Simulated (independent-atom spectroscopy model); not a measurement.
# Ti2AlC: spectra and optical constants from atomic data

Ahead of a measurement on Ti2AlC, estimate its fluorescence spectrum, its X-ray refractive index, its electron mean free paths and its core-loss edges.

Method: independent atoms, textbook formulas over atomic cross sections; no chemical shifts or fine structure; level and line energies, yields and scattering factors come from tables; computed with independent-atom spectroscopy model, version 2.

## (1) The sample

```
formula          : Ti2AlC
density          : 4.04 g/cm³ (from a DFT-relaxed cell)
molar mass       : 134.73 g/mol
atoms per volume : 72.2 per nm³
```

```tsv
element	atoms (%)	mass (%)
Ti	50.0	71.1
Al	25.0	20.0
C	25.0	8.9
```

## (2) XRF spectrum

Model: primary fluorescence of a thick sample under monochromatic X-rays (Sherman equation, cascade cross sections of xraylib); no secondary enhancement or detector response; lines over 1 keV and 0.3 percent, close pairs merged; depth is the 1/e depth of the way in and out.

The inputs of this calculation:

```json
{
  "elements": ["Ti", "Al", "C"],
  "counts": [2, 1, 1],
  "density": 4.04,
  "photon_energy": 15.0,
  "incidence_angle": 90,
  "take_off_angle": 30
}
```

Units: density in g/cm³, photon_energy in keV, incidence_angle in degrees, take_off_angle in degrees.

## (3) δ and β against photon energy

Model: refractive index n = 1 - delta + i beta from Henke atomic scattering factors, independent atoms (rough under about 100 eV); 1/e length of the intensity, critical angle sqrt(2 delta) where beta is under 0.3 delta.

The inputs of this calculation:

```json
{
  "elements": ["Ti", "Al", "C"],
  "counts": [2, 1, 1],
  "density": 4.04,
  "photon_energy": [91.84, 277.0, 392.4, 1740.0, 1910.0, 2520.0, 2984.3, 3730.0, 5414.7, 8047.8, 13700.0]
}
```

Units: density in g/cm³, photon_energy in eV.

## (4) Inelastic and elastic paths

Model: electron mean free paths: inelastic by TPP-2M with the stated gap parameter, elastic and transport from Dirac partial-wave cross sections of free atoms, attenuation length as the inelastic path times 1 - 0.738 albedo.

The inputs of this calculation:

```json
{
  "elements": ["Ti", "Al", "C"],
  "counts": [2, 1, 1],
  "density": 4.04,
  "electron_energy": [103.0, 200.0, 400.0, 1000.0, 1200.0, 3000.0, 5000.0, 10000.0],
  "valence_electrons": 15,
  "tpp_gap_parameter": 0.0
}
```

Units: density in g/cm³, electron_energy in eV, tpp_gap_parameter in eV.

## (5) Energy-loss signals

Model: core-loss signal of a thin specimen = atoms x partial cross section (first Born, Dirac-Hartree-Slater continuum), each subshell from its own tabulated edge; single scattering, no white lines; K, p, d and f edges from 35 to 3200 eV, the lower partner alone where a pair is split widely.

The inputs of this calculation:

```json
{
  "elements": ["Ti", "Al", "C"],
  "counts": [2, 1, 1],
  "density": 4.04,
  "beam_energy": 100,
  "collection_angle": 10,
  "window": 200
}
```

Units: density in g/cm³, beam_energy in keV, collection_angle in mrad, window in eV.

Before running it: what results should come out? Wanted: strongest fluorescence line; depth of that line; free-electron plasmon energy; strongest loss edge.

As calculated:

| quantity | value |
| --- | --- |
| strongest fluorescence line | Ti Kα1+2, 4.509 keV |
| depth of that line | 8.52 μm |
| δ, β at 13700 eV | 4.23e-06, 1.01e-07 |
| 1/e length at 13700 eV | 71.5 μm |
| critical angle there | 0.167° |
| inelastic path at 1000 eV | 2.11 nm |
| attenuation length there | 1.80 nm |
| free-electron plasmon energy | 19.3 eV |
| strongest loss edge | Al L23, 72.50 eV |

**Reading.** The strongest feature of the fluorescence is Ti Kα1+2 at 4.509 keV. With 50 % of the atoms, Ti carries 100 % of the listed signal. Al and C show nothing within the model's range and threshold. β rises between 3730 and 5415 eV, so an absorption edge lies between them. Three attenuation lengths at 1000 eV make 5.4 nm, the depth that gives 95 % of the signal at normal exit. Above that the inelastic path grows about as energy to the power 0.82. With the gap parameter at zero the paths are too short if the compound is an insulator. The strongest feature of the loss spectrum is Al L23 at 72.50 eV. With 25 % of the atoms, Al carries 87 % of the listed signal. These are estimates from free-atom data; close to edges a real sample differs.
